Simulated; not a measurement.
# YCu2Sb3: one candidate of a structure search

The task: take a trial cell of YCu2Sb3 to zero force and stress.

Program: an electronic-structure code. Level of theory: DFT PBE, scalar-relativistic, plane waves, PAW. These are calculated values, not measurements.

**1. The structure to begin with**

Symmetry: P6/mmm, No. 191, hexagonal system. The conventional cell has a = 6.242 Å, b = 6.242 Å, c = 3.618 Å, α = 90.00°, β = 90.00°, γ = 120.00°. Y (site symmetry 6/mmm) is surrounded by 6 Cu at 3.60 Å and 12 Sb at 3.61 Å and 2 Y at 3.62 Å. Cu (site symmetry -6m2) has 6 Sb at 2.55 Å as nearest neighbours. Sb (site symmetry mmm) is surrounded by 4 Cu at 2.55 Å.

Structure file:

```xyz
6
Lattice="6.2416 0.0000 0.0000 -3.1208 5.4054 0.0000 0.0000 0.0000 3.6178" Properties=species:S:1:pos:R:3 pbc="T T T"
Y     0.0000    0.0000    0.0000
Cu    0.0000    3.6036    0.0000
Cu    3.1208    1.8018    0.0000
Sb    3.1208    0.0000    1.8089
Sb    1.5604    2.7027    1.8089
Sb   -1.5604    2.7027    1.8089
```

A structure generator made this guess: species swapped into a database cell of GdCo3B2 (P6/mmm, No. 191), with Y on the Gd sites, Sb on the Co sites and Cu on the B sites. Its size is a rough estimate.

**2. A first look at the guess**

File input.yaml:

```yaml
crystal:
  lattice:
    - [6.24161224, 0.0, 0.0]
    - [-3.12080612, 5.40539476, 0.0]
    - [0.0, 0.0, 3.61776201]
  atoms:
    - { symbol: "Y", position: [0.0, 0.0, 0.0] }
    - { symbol: Cu, position: [0.33333333, 0.66666667, 0.0] }
    - { symbol: Cu, position: [0.66666667, 0.33333333, 0.0] }
    - { symbol: Sb, position: [0.5, 0.0, 0.5] }
    - { symbol: Sb, position: [0.5, 0.5, 0.5] }
    - { symbol: Sb, position: [0.0, 0.5, 0.5] }
basis:
  ecutwfc: 420
kpoints:
  mp_grid: { grid: [3, 3, 6] }
hamiltonian:
  xc: pbe
scf:
  occupations: { method: gaussian, width: 0.1 }
  lower_state_search: "off"
output:
  forces: true
  stress: true
  eigenvalues: true
```

On the command line:

```sh
> dft run input.yaml --threads 1 --pin off --max-ram 2048MiB --backend cpu --events-out ev --progress --plain --runs-dir out
```

Log, cut to the lines that bear on the results:

```text
[...]
SCF converged after 8 iterations
Free energy (F): -36550.970663 eV
[...]
E sigma→0 (E₀):  -36550.962397 eV
Entropy (-TS):   -0.016531 eV (-2.755 meV/atom)
Fermi energy:    14.389949 eV
[...]
--- Forces (eV/Å), atoms counted from 1 ---
  atom   1  Y      0.00000000     0.00000000     0.00000000
  atom   2  Cu     0.00000000    -0.00000000     0.00000000
  atom   3  Cu    -0.00000000     0.00000000     0.00000000
  atom   4  Sb     0.00000000     0.00000000     0.00000000
  atom   5  Sb     0.00000000     0.00000000     0.00000000
  atom   6  Sb     0.00000000    -0.00000000     0.00000000
[...]
--- Stress (GPa, compression-positive) ---
       13.685434       0.000000       0.000000
        0.000000      13.685434      -0.000000
        0.000000      -0.000000      20.077463
  P = ⅓ Tr σ = 15.8161 GPa (158.161 kbar)
--- Band table (eV; the first three rows and the last of 12) ---
[...]
```

Wall time 7.1 s (1 thread of Intel Xeon Platinum 8375C at 2.90GHz (Ice Lake), shared host); peak memory 0.46 GiB.

Read-out: pressure 15.8 GPa, largest force 0.00 eV/Å, gap on this mesh none (metal). A guess like this is first relaxed loosely on the coarse mesh.

(Part 1 of 4 ends here.)
